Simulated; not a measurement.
Program: an electronic-structure code.

Input:

```yaml
accuracy: low
crystal:
  lattice:
    - [-4.505948, 4.505948, 6.123301]
    - [4.505948, -4.505948, 6.123301]
    - [4.505948, 4.505948, -6.123301]
  atoms:
    - { symbol: H, position: [0.39897587, 0.9009625, 0.18007733] }
    - { symbol: H, position: [0.48462233, 0.73130213, 0.0503317] }
    - { symbol: H, position: [-0.02544743, 0.83584603, 0.57088554] }
    - { symbol: H, position: [1.14910046, 0.5396376, 0.19846883] }
    - { symbol: H, position: [0.49968908, 0.33573247, 0.59698192] }
    - { symbol: H, position: [0.61734794, 0.43181567, 0.89337033] }
    - { symbol: H, position: [0.30960491, 0.5737013, 0.4720213] }
    - { symbol: H, position: [0.20157482, 0.01513036, 0.42633705] }
    - { symbol: H, position: [-0.02264237, 0.37424532, 0.58929534] }
    - { symbol: H, position: [0.11087945, 0.49492299, 0.88712314] }
    - { symbol: H, position: [0.24355662, 0.80155434, 0.42647264] }
    - { symbol: H, position: [0.81553513, 0.96514262, 0.84076998] }
    - { symbol: H, position: [0.65527178, 0.39183193, 0.18293221] }
    - { symbol: H, position: [0.50030828, 0.17847625, 0.10155194] }
    - { symbol: H, position: [0.58609413, 0.80784041, 0.53690646] }
    - { symbol: S, position: [0.17065836, 0.83608356, 0.27704676] }
    - { symbol: S, position: [0.57140284, 0.35936655, 0.26214966] }
    - { symbol: S, position: [0.12262576, 0.36247818, 0.73585021] }
    - { symbol: S, position: [0.60938205, 0.87925008, 0.72719981] }
    - { symbol: S, position: [0.15867868, 0.43480553, 0.27459405] }
    - { symbol: S, position: [0.57324999, 0.88840528, 0.2318635] }
    - { symbol: S, position: [0.67357436, 0.37904942, 0.75970876] }
    - { symbol: S, position: [0.13141148, 0.85397908, 0.73746121] }
basis:
  ecutwfc: 420.0
kpoints:
  mp_grid: { grid: [2, 2, 2] }
hamiltonian:
  xc: pbe
  dispersion: d3bj
scf:
  occupations: { method: fermi_dirac, width: 0.05 }
  lower_state_search: "off"
  max_iter: 95
md:
  timestep: 0.75
  n_steps: 25
  ensemble: nvt_langevin
  temperature: 1950.0
  initial_velocities: maxwell_boltzmann
  seed: 213874
  friction: 0.01
  dt: 0.5
```

Run as:

```bash
$ dft run input.yaml --threads 1 --pin off --max-ram 3072MiB --backend cpu --events-out ev --progress --plain --runs-dir out
```

**Question.** Does this input run?

**Answer.** The program refused the input.

```
Error: YAML parse error: error: line 50 column 3: unknown field `dt`, expected one of timestep, n_steps, ensemble, temperature, temperature_schedule, friction, pressure, stress_2d, fix_cell, beads, quantum_up_to, nose_hoover, initial_velocities, initial_site_velocities, seed, constraints, density_extrapolation, masses
  --> <input>:50:3
   |
48 |   seed: 213874
49 |   friction: 0.01
50 |   dt: 0.5
   |   ^ unknown field `dt`, expected one of timestep, n_steps, ensemble, temperature, temperature_schedule, friction, pressure, stress_2d, fix_cell, beads, quantum_up_to, nose_hoover, initial_velocities, initial_site_velocities, seed, constraints, density_extrapolation, masses
51 | checkpoint: { write: ck, compress: false, write_wavefunctions: fals…
```

Run time: the PBE-D3(BJ) dynamics run behind this (23 atoms in its input) lasted 0.02 s of wall time on one thread of Arm Neoverse V2. The host was shared, and the program was a development build.
